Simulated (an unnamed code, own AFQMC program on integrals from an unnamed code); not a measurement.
# CuB (singlet): quantum Monte Carlo beside coupled cluster at distance Cu1–B2 = 5.310 Å, def2-SVP

How near does AFQMC come to the top of the ladder for CuB (singlet)?

The runs use the unnamed code, Gaussian basis, and an in-house AFQMC program on its integrals; all values are calculated; def2-SVP, frozen cores.

The runs, in order: PBE (unrestricted); r2SCAN (unrestricted); PBE0 (unrestricted); B3LYP (unrestricted); wB97M-V (unrestricted); B2PLYP (unrestricted); CCSD(T) on RHF; Phaseless AFQMC, CISD trial on RHF; Phaseless AFQMC, single-determinant trial on RHF; UHF; CCSD(T) on UHF; Phaseless AFQMC, CISD trial on UHF; Phaseless AFQMC, single-determinant trial on UHF.

7 further runs of the same task are left out: 7 that didn't finish. Runs told in other sessions of the task aren't counted.

### Step 1. The geometry

The geometry derives from a PBE0/def2-TZVP stationary point (not a proven minimum). One bond is set to the value named and the two fragments are kept rigid.

2 atoms, charge 0, spin multiplicity 1.

Atoms are counted from 1 here; the program's logs count them from 0.

No contacts short enough for the rule that draws bonds.

### Step 2. PBE (unrestricted)

Contents of in.yaml:

```yaml
crystal:
  periodic: [false, false, false]
  atoms:
    - {symbol: Cu, position_ang: [0.000000, 0.000000, 0.000000]}
    - {symbol: B, position_ang: [0.000000, 0.000000, 5.310000]}
basis:
  gaussian: {orbitals: def2-SVP}
magnetization: {spin_polarized: true, initial_magnetization: 0}
hamiltonian: {xc: {name: PBE}}
output: {orbitals: {seedname: orbitals}}
```

Command:

```bash
$ dft run in.yaml --threads 1 --pin off --events-out ev --progress --plain --max-ram 1382MiB
```

Standard output:

```text
Functional definition: PBE
  name "PBE"
  cite "Perdew, Burke & Ernzerhof, Phys. Rev. Lett. 77, 3865 (1996) doi:10.1103/PhysRevLett.77.3865"
  parent pbe
  parameter kappa = 0.804
  parameter beta = 0.06672455060314922
  exchange = pbe_x(kappa = kappa, mu = beta*pi^2/3)
  correlation = pbe_c(beta = beta)
538 factors; their error is unknown
mean field evaluation 1: about -45284.5014 eV, gradient 3.7e1 eV
mean field evaluation 2: about -43798.1534 eV, gradient 2.1e2 eV
mean field evaluation 4: about -45286.1071 eV, gradient 1.9e1 eV
mean field evaluation 8: about -45286.1076 eV, gradient 1.9e1 eV
mean field evaluation 16: about -45294.3389 eV, gradient 3.1e-1 eV
mean field evaluation 32: about -45294.9096 eV, gradient 6.2e-2 eV
mean field evaluation 64: about -44901.0379 eV, gradient 1.7e2 eV
mean field evaluation 96: about -45294.9058 eV, gradient 7.2e-1 eV
mean field evaluation 128: about -45292.6424 eV, gradient 4.1e0 eV
mean field evaluation 160: about -45294.9094 eV, gradient 1.6e-2 eV
mean field evaluation 192: about -45294.9031 eV, gradient 3.6e-2 eV
mean field evaluation 224: about -45293.9200 eV, gradient 1.6e0 eV
mean field evaluation 256: about -45289.3926 eV, gradient 3.6e1 eV
mean field evaluation 288: about -45294.8999 eV, gradient 5.7e-1 eV
mean field evaluation 320: about -45294.3110 eV, gradient 5.4e0 eV
mean field -45294.90940462 eV, -1664.5572186276 hartree, gradient 2.9e-6 eV, S^2 0.999407; 20 other end points of the search recorded, 0 dependent functions left out
reference -45294.90945452 eV, -1664.5572204614 hartree; 17, 17 occupied and 28, 28 virtual orbitals, 538 factors
Total energy: -45294.90945452 eV, -1664.5572204614 hartree
```

Run time: 21 s. Hardware: 1 thread of Intel Xeon Platinum 8488C (Sapphire Rapids), shared host.

From the report: ⟨S²⟩ of the determinant 0.999 (pure singlet: 0.00). The determinant of PBE (⟨S²⟩ 1.00) is far from a pure spin state, so its energy mixes those of several spin states; that is harmless only where they are near-degenerate.

### Step 3. r2SCAN (unrestricted)

Changes to in.yaml since step 2:

```diff
@@ -8,3 +8,2 @@
 magnetization: {spin_polarized: true, initial_magnetization: 0}
-hamiltonian: {xc: {name: PBE}}
-output: {orbitals: {seedname: orbitals}}
+hamiltonian: {xc: {name: r2SCAN}}
```

The command is unchanged.

Standard output, shortened:

```text
Functional definition: r2SCAN
  name "r2SCAN"
  cite "Furness, Kaplan, Ning, Perdew & Sun, J. Phys. Chem. Lett. 11, 8208 (2020) doi:10.1021/acs.jpclett.0c02405"
  cite "Furness, Kaplan, Ning, Perdew & Sun, J. Phys. Chem. Lett. 11, 9248 (2020) doi:10.1021/acs.jpclett.0c03077"
  parent r2scan
[...]
538 factors; their error is unknown
[...]
mean field -45301.89588573 eV, -1664.8139670728 hartree, gradient 1.9e-6 eV, S^2 0.995836; 10 other end points of the search recorded, 0 dependent functions left out
reference -45301.89591428 eV, -1664.8139681220 hartree; 17, 17 occupied and 28, 28 virtual orbitals, 538 factors
Total energy: -45301.89591428 eV, -1664.8139681220 hartree
```

Run time: 24 s. Hardware: 1 thread of Intel Xeon Platinum 8488C (Sapphire Rapids), shared host.

From the report: ⟨S²⟩ of the determinant 0.996 (pure singlet: 0.00). The determinant of r2SCAN (⟨S²⟩ 1.00) is far from a pure spin state, so its energy mixes those of several spin states; that is harmless only where they are near-degenerate.

### Step 4. PBE0 (unrestricted)

Changes to in.yaml since step 3:

```diff
@@ -8,2 +8,3 @@
 magnetization: {spin_polarized: true, initial_magnetization: 0}
-hamiltonian: {xc: {name: r2SCAN}}
+hamiltonian: {xc: {name: PBE0}}
+output: {orbitals: {seedname: orbitals}}
```

The command is unchanged.

Standard output, shortened:

```text
Functional definition: PBE0
  name "PBE0"
  cite "Adamo & Barone, J. Chem. Phys. 110, 6158 (1999) doi:10.1063/1.478522"
  cite "Perdew, Burke & Ernzerhof, Phys. Rev. Lett. 77, 3865 (1996) doi:10.1103/PhysRevLett.77.3865"
  parent pbe
[...]
491 factors; integrals over basis functions are off by at most 1.7e-4 eV
[...]
mean field -45295.49383904 eV, -1664.5786961964 hartree, gradient 7.8e-6 eV, S^2 0.995770; 9 other end points of the search recorded, 0 dependent functions left out
reference -45295.49387656 eV, -1664.5786975750 hartree; 17, 17 occupied and 28, 28 virtual orbitals, 491 factors
Total energy: -45295.49387656 eV, -1664.5786975750 hartree
```

Wall time 6 s (1 thread of Intel Xeon Platinum 8488C (Sapphire Rapids), shared host).

From the report: ⟨S²⟩ of the determinant 0.996 (pure singlet: 0.00). The determinant of PBE0 (⟨S²⟩ 1.00) is far from a pure spin state, so its energy mixes those of several spin states; that is harmless only where they are near-degenerate.

### Step 5. B3LYP (unrestricted)

Changes to in.yaml since step 4:

```diff
@@ -8,3 +8,2 @@
 magnetization: {spin_polarized: true, initial_magnetization: 0}
-hamiltonian: {xc: {name: PBE0}}
-output: {orbitals: {seedname: orbitals}}
+hamiltonian: {xc: {name: B3LYP}}
```

Same command.

Standard output, shortened:

```text
Functional definition: B3LYP
  name "B3LYP"
  cite "Stephens, Devlin, Chabalowski & Frisch, J. Phys. Chem. 98, 11623 (1994) doi:10.1021/j100096a001"
  cite "Becke, Phys. Rev. A 38, 3098 (1988) doi:10.1103/PhysRevA.38.3098"
  cite "Lee, Yang & Parr, Phys. Rev. B 37, 785 (1988) doi:10.1103/PhysRevB.37.785"
  cite "Vosko, Wilk & Nusair, Can. J. Phys. 58, 1200 (1980) doi:10.1139/p80-159"
[...]
491 factors; integrals over basis functions are off by at most 1.7e-4 eV
[...]
mean field -45304.69503262 eV, -1664.9168338234 hartree, gradient 9.9e-7 eV, S^2 0.991889; 6 other end points of the search recorded, 0 dependent functions left out
reference -45304.69527391 eV, -1664.9168426908 hartree; 17, 17 occupied and 28, 28 virtual orbitals, 491 factors
Total energy: -45304.69527391 eV, -1664.9168426908 hartree
```

It took 6.5 s on 1 thread of Intel Xeon Platinum 8488C (Sapphire Rapids), shared host.

From the report: ⟨S²⟩ of the determinant 0.992 (pure singlet: 0.00). The determinant of B3LYP (⟨S²⟩ 0.99) is far from a pure spin state, so its energy mixes those of several spin states; that is harmless only where they are near-degenerate.

### Step 6. wB97M-V (unrestricted)

Changes to in.yaml since step 5:

```diff
@@ -8,2 +8,3 @@
 magnetization: {spin_polarized: true, initial_magnetization: 0}
-hamiltonian: {xc: {name: B3LYP}}
+hamiltonian: {xc: {name: wB97M-V}}
+output: {orbitals: {seedname: orbitals}}
```

Same command.

Standard output, shortened:

```text
Functional definition: wB97M-V
  name "wB97M-V"
  cite "Mardirossian & Head-Gordon, J. Chem. Phys. 144, 214110 (2016) doi:10.1063/1.4952647"
  cite "Becke, J. Chem. Phys. 107, 8554 (1997) doi:10.1063/1.475007"
  cite "Vydrov & Van Voorhis, J. Chem. Phys. 133, 244103 (2010) doi:10.1063/1.3521275"
  # Of w^i u^j: cxij and so on, Table III.
[...]
  gx(w, u) = 1 - cx + cx01*u + cx10*w
  gss(w, u) = css00 + css04*u^4 + css10*w + css20*w^2 + css43*w^4*u^3
  gos(w, u) = cos00 + cos10*w + (cos20 + cos21*u)*w^2 + (cos60 + cos61*u)*w^6
[...]
      + integral(e_c_pw_mod_opposite_spin*gos(b97_w_opposite, b97_u_opposite)) + vv10(b, c)
491 factors; integrals over basis functions are off by at most 1.7e-4 eV
101 factors; integrals over basis functions are off by at most 1.3e-4 eV
[...]
mean field -45300.34314446 eV, -1664.7569048834 hartree, gradient 9.3e-6 eV, S^2 0.996388; 9 other end points of the search recorded, 0 dependent functions left out
reference -45300.34319251 eV, -1664.7569066492 hartree; 17, 17 occupied and 28, 28 virtual orbitals, 491 factors
Total energy: -45300.34319251 eV, -1664.7569066492 hartree
```

It took 25 s on 1 thread of Intel Xeon Platinum 8488C (Sapphire Rapids), shared host.

From the report: ⟨S²⟩ of the determinant 0.996 (pure singlet: 0.00). The determinant of wB97M-V (⟨S²⟩ 1.00) is far from a pure spin state, so its energy mixes those of several spin states; that is harmless only where they are near-degenerate.

### Step 7. B2PLYP (unrestricted)

Changes to in.yaml since step 6:

```diff
@@ -8,3 +8,3 @@
 magnetization: {spin_polarized: true, initial_magnetization: 0}
-hamiltonian: {xc: {name: wB97M-V}}
-output: {orbitals: {seedname: orbitals}}
+hamiltonian: {xc: {name: B2PLYP}}
+correlation: {electrons: outside_noble_gas}
```

Same command.

Standard output, shortened:

```text
Functional definition: B2PLYP
  name "B2PLYP"
  cite "Grimme, J. Chem. Phys. 124, 034108 (2006) doi:10.1063/1.2148954"
  cite "Becke, Phys. Rev. A 38, 3098 (1988) doi:10.1103/PhysRevA.38.3098"
  cite "Lee, Yang & Parr, Phys. Rev. B 37, 785 (1988) doi:10.1103/PhysRevB.37.785"
[...]
491 factors; integrals over basis functions are off by at most 1.7e-4 eV
[...]
mean field -45290.58950014 eV, -1664.3984650660 hartree, gradient 3.5e-10 eV, S^2 0.998989; 7 other end points of the search recorded, 0 dependent functions left out
10 core orbitals not correlated: weight in the atoms' cores, before any rotation towards them, 1.000 or more for the frozen orbitals, at most 0.000 for the correlated occupied ones
reference -45290.58964836 eV, -1664.3984705130 hartree; 7, 7 occupied and 28, 28 virtual orbitals, 491 factors
second order -10.45231747 eV of doubles, -0.00000000 eV of singles
Total energy: -45293.41177408 eV, -1664.5021817201 hartree
```

It took 9.5 s on 1 thread of Intel Xeon Platinum 8488C (Sapphire Rapids), shared host.

From the report: ⟨S²⟩ of the determinant 0.999 (pure singlet: 0.00). The determinant of B2PLYP (⟨S²⟩ 1.00) is far from a pure spin state, so its energy mixes those of several spin states; that is harmless only where they are near-degenerate.

### Step 8. CCSD(T) on RHF

Contents of in.yaml:

```yaml
crystal:
  periodic: [false, false, false]
  atoms:
    - {symbol: Cu, position_ang: [0.000000, 0.000000, 0.000000]}
    - {symbol: B, position_ang: [0.000000, 0.000000, 5.310000]}
basis:
  gaussian: {orbitals: def2-SVP}
magnetization: {spin_polarized: false}
correlation: {method: ccsd_t, electrons: outside_noble_gas, hamiltonian_folder: ham}
```

The command is unchanged.

Standard output, shortened:

```text
Functional definition: HF
  name "HF"
  cite "Fock, Z. Phys. 61, 126 (1930) doi:10.1007/BF01340294"
  parent pbe
[...]
491 factors; integrals over basis functions are off by at most 1.7e-4 eV
[...]
mean field -45254.80951935 eV, -1663.0835750244 hartree, gradient 5.5e-6 eV, S^2 0.000000; 11 other end points of the search recorded, 0 dependent functions left out; unrestricted orbitals would lower it
[...]
determinant -45254.80951935 eV, -1663.0835750244 hartree, with singles and doubles -45265.23303470 eV, -1663.4666321484 hartree
determinant -45253.92367963 eV, -1663.0510210153 hartree, with singles and doubles -45264.92517446 eV, -1663.4553184933 hartree
determinant -45252.17365188 eV, -1662.9867086815 hartree, with no singles and doubles
determinant -45251.75707895 eV, -1662.9713999088 hartree, with no singles and doubles
determinant -45254.80951935 eV, -1663.0835750244 hartree, with singles and doubles -45265.73860737 eV, -1663.4852116012 hartree
determinant -45253.92367963 eV, -1663.0510210153 hartree, with singles and doubles -45265.68130867 eV, -1663.4831059129 hartree
[...]
unrestricted determinant -45257.68402717 eV, -1663.1892112384 hartree, S^2 1.0033
10 core orbitals not correlated: weight in the atoms' cores, before any rotation towards them, 1.000 or more for the frozen orbitals, at most 0.000 for the correlated occupied ones
reference -45254.80951935 eV, -1663.0835750244 hartree; 7, 7 occupied and 28, 28 virtual orbitals, 491 factors
second order -10.38926033 eV of doubles, -0.00000000 eV of singles
cycle   1  -8.98629862 eV  change   -3.6e-1 eV  update   1.7e-1
[...]
cycle  19  -10.92908520 eV  change    5.1e-6 eV  update   1.7e-6
perturbative correction -0.81812958 eV, -0.0300657075 hartree
WARN: these amplitudes may be one of several solutions (largest doubles amplitude 0.79, level shift 5.51 eV)
Total energy: -45266.55673412 eV, -1663.5152772049 hartree
```

It took 6.5 s on 1 thread of Intel Xeon Platinum 8488C (Sapphire Rapids), shared host.

From the report: correlation -11.7472 eV; T1 0.042; largest double amplitude 0.79. The report flags that the cluster equations may have other roots.

This run also writes the integrals to the folder ham.

### Step 9. Phaseless AFQMC, CISD trial on RHF

It reads the integrals that the CCSD(T) run on this determinant wrote.

Command:

```bash
$ afqmc ham --method phaseless --trial cisd --walkers 60 --populations 1 --least-time 40 --time-step 0.005 --steps-per-block 50 --equilibration-blocks 40 --max-blocks 300 --target-error 0.0009 --factor-cut 1e-05 --seed 8568 --release-times 0.24,0.6,1.2,1.8,2.6 --release-step 0.04 --release-every 4 --taylor-order 6
```

Standard output:

```text
orbitals 35  electrons 7 7  factors 253 of 491
reference energy -1663.08357502 Eh
CCSD correlation -0.40163592 Eh in 17 cycles, weight of the determinant in the CISD state 0.5484
energy of the start -1663.485211 Eh
 block  time / (1/Eh)  mean weight  energy / Eh
     1     0.250  0.9999  -1663.478982
     2     0.500  0.9991  -1663.482025
     3     0.750  1.0013  -1663.489060
     4     1.000  0.9953  -1663.484565
     5     1.250  0.9993  -1663.495382
     6     1.500  0.9975  -1663.501328
     7     1.750  1.0026  -1663.502864
     8     2.000  1.0005  -1663.506794
     9     2.250  0.9974  -1663.493189
    10     2.500  1.0032  -1663.505101
    17     4.250  1.0055  -1663.542013
    25     6.250  0.9973  -1663.479375
    33     8.250  0.9988  -1663.537986
    41    10.250  0.9983  -1663.485826
    49    12.250  0.9995  -1663.492818
    57    14.250  1.0000  -1663.484948
    65    16.250  1.0004  -1663.499634
    73    18.250  0.9977  -1663.485127
    81    20.250  0.9962  -1663.493445
    89    22.250  1.0048  -1663.487505
    97    24.250  1.0002  -1663.492259
   105    26.250  1.0013  -1663.586779
   113    28.250  0.9991  -1663.480336
   121    30.250  1.0006  -1663.477229
   129    32.250  1.0028  -1663.486232
   137    34.250  1.0025  -1663.470347
   145    36.250  1.0002  -1663.525565
   153    38.250  1.0041  -1663.490607
   161    40.250  1.0011  -1663.528631
   169    42.250  1.0016  -1663.478353
   177    44.250  0.9993  -1663.510817
   185    46.250  1.0034  -1663.467308
   193    48.250  0.9959  -1663.418568
   201    50.250  0.9997  -1663.446053
   209    52.250  0.9986  -1663.535079
   217    54.250  0.9972  -1663.470630
   225    56.250  1.0027  -1663.466481
   233    58.250  0.9985  -1663.519027
   241    60.250  1.0026  -1663.445124
   249    62.250  1.0047  -1663.443590
   257    64.250  0.9993  -1663.455677
   265    66.250  0.9995  -1663.463178
   273    68.250  1.0057  -1663.513538
   281    70.250  1.0022  -1663.499600
   289    72.250  0.9985  -1663.530826
   297    74.250  1.0004  -1663.476933
   305    76.250  1.0005  -1663.456376
   313    78.250  0.9993  -1663.495235
   321    80.250  1.0024  -1663.492424
   329    82.250  0.9980  -1663.513351
   337    84.250  0.9948  -1663.520483
blocks merged  error / Eh  count
     1  0.002163  300
     2  0.002403  150
     4  0.002528  75
     8  0.002769  37
    16  0.002977  18
    32  0.002356  9
released: time / (1/Eh)  energy / Eh  error  mean overlap
  0.24  -1663.494192  0.007569  0.9827
  0.60  -1663.496055  0.005488  0.9970
  1.20  -1663.495815  0.011755  0.9984
  1.80  -1663.528938  0.026286  1.0143
  2.60  -1663.515939  0.030050  1.0623
energy -1663.493895 +/- 0.002977 Eh
```

Energy -45265.9749 ± 0.0810 eV. The run doesn't count as converged. Caveats: constraint bias not in the error; error above the target; other roots.

### Step 10. Phaseless AFQMC, single-determinant trial on RHF

It reads the integrals that the CCSD(T) run on this determinant wrote.

Command:

```bash
$ afqmc ham --method phaseless --trial hf --walkers 120 --populations 1 --least-time 40 --time-step 0.005 --steps-per-block 20 --equilibration-blocks 160 --max-blocks 600 --target-error 0.0027 --factor-cut 1e-05 --seed 831 --taylor-order 6
```

Standard output:

```text
orbitals 35  electrons 7 7  factors 253 of 491
reference energy -1663.08357502 Eh
CCSD correlation -0.40163592 Eh in 17 cycles, weight of the determinant in the CISD state 0.5484
energy of the start -1663.083575 Eh
 block  time / (1/Eh)  mean weight  energy / Eh
     1     0.100  1.0017  -1663.222956
     2     0.200  1.0056  -1663.300535
     3     0.300  1.0015  -1663.311082
     4     0.400  1.0021  -1663.327867
     5     0.500  1.0003  -1663.340767
     6     0.600  0.9963  -1663.386521
     7     0.700  1.0012  -1663.359278
     8     0.800  1.0004  -1663.401376
     9     0.900  1.0019  -1663.419453
    10     1.000  1.0006  -1663.445214
    20     2.000  1.0015  -1663.400999
    39     3.900  1.0018  -1663.448208
    58     5.800  1.0013  -1663.489251
    77     7.700  1.0014  -1663.415931
    96     9.600  1.0019  -1663.421165
   115    11.500  1.0016  -1663.439142
   134    13.400  1.0009  -1663.497613
   153    15.300  0.9994  -1663.428732
   172    17.200  1.0008  -1663.400118
   191    19.100  1.0014  -1663.473534
   210    21.000  1.0006  -1663.451515
   229    22.900  1.0000  -1663.449940
   248    24.800  1.0003  -1663.448857
   267    26.700  1.0017  -1663.484898
   286    28.600  1.0071  -1663.444034
   305    30.500  0.9986  -1663.432905
   324    32.400  1.0002  -1663.458477
   343    34.300  1.0030  -1663.475784
   362    36.200  0.9997  -1663.428373
   381    38.100  1.0021  -1663.399857
   400    40.000  0.9999  -1663.471374
   419    41.900  0.9969  -1663.407233
   438    43.800  1.0014  -1663.450408
   457    45.700  1.0011  -1663.436622
   476    47.600  0.9965  -1663.453975
   495    49.500  0.9979  -1663.402107
   514    51.400  1.0000  -1663.451597
   533    53.300  1.0045  -1663.522795
   552    55.200  1.0008  -1663.419743
   571    57.100  0.9993  -1663.424444
   590    59.000  1.0052  -1663.473657
   609    60.900  0.9994  -1663.462328
   628    62.800  1.0009  -1663.416995
   647    64.700  0.9989  -1663.477971
   666    66.600  1.0023  -1663.524361
   685    68.500  0.9974  -1663.434402
   704    70.400  1.0027  -1663.487072
   723    72.300  0.9943  -1663.485653
   742    74.200  1.0012  -1663.461542
blocks merged  error / Eh  count
     1  0.001481  600
     2  0.001798  300
     4  0.002148  150
     8  0.002527  75
    16  0.002810  37
    32  0.002531  18
    64  0.002855  9
energy -1663.450661 +/- 0.002810 Eh
```

Hardware: 1 thread of Intel Xeon Platinum 8488C (Sapphire Rapids), shared host.

Energy -45264.7984 ± 0.0765 eV. Caveats: constraint bias not in the error; other roots.

### Step 11. UHF

Contents of in.yaml:

```yaml
crystal:
  periodic: [false, false, false]
  atoms:
    - {symbol: Cu, position_ang: [0.000000, 0.000000, 0.000000]}
    - {symbol: B, position_ang: [0.000000, 0.000000, 5.310000]}
basis:
  gaussian: {orbitals: def2-SVP}
magnetization: {spin_polarized: true, initial_magnetization: 0}
hamiltonian: {xc: hf}
output: {orbitals: {seedname: orbitals}}
```

Command:

```bash
$ dft run in.yaml --threads 1 --pin off --events-out ev --progress --plain --max-ram 1382MiB
```

Standard output, shortened:

```text
Functional definition: HF
  name "HF"
  cite "Fock, Z. Phys. 61, 126 (1930) doi:10.1007/BF01340294"
  parent pbe
[...]
491 factors; integrals over basis functions are off by at most 1.7e-4 eV
[...]
mean field -45257.68402718 eV, -1663.1892112387 hartree, gradient 5.9e-6 eV, S^2 1.003291; 10 other end points of the search recorded, 0 dependent functions left out
reference -45257.68402718 eV, -1663.1892112387 hartree; 17, 17 occupied and 28, 28 virtual orbitals, 491 factors
Total energy: -45257.68402718 eV, -1663.1892112387 hartree
```

Run time: 4.2 s. Hardware: 1 thread of Intel Xeon Platinum 8488C (Sapphire Rapids), shared host.

From the report: ⟨S²⟩ of the determinant 1.003 (pure singlet: 0.00). The determinant of HF (⟨S²⟩ 1.00) is far from a pure spin state, so its energy mixes those of several spin states; that is harmless only where they are near-degenerate.

(Continued in part 2 of 2.)
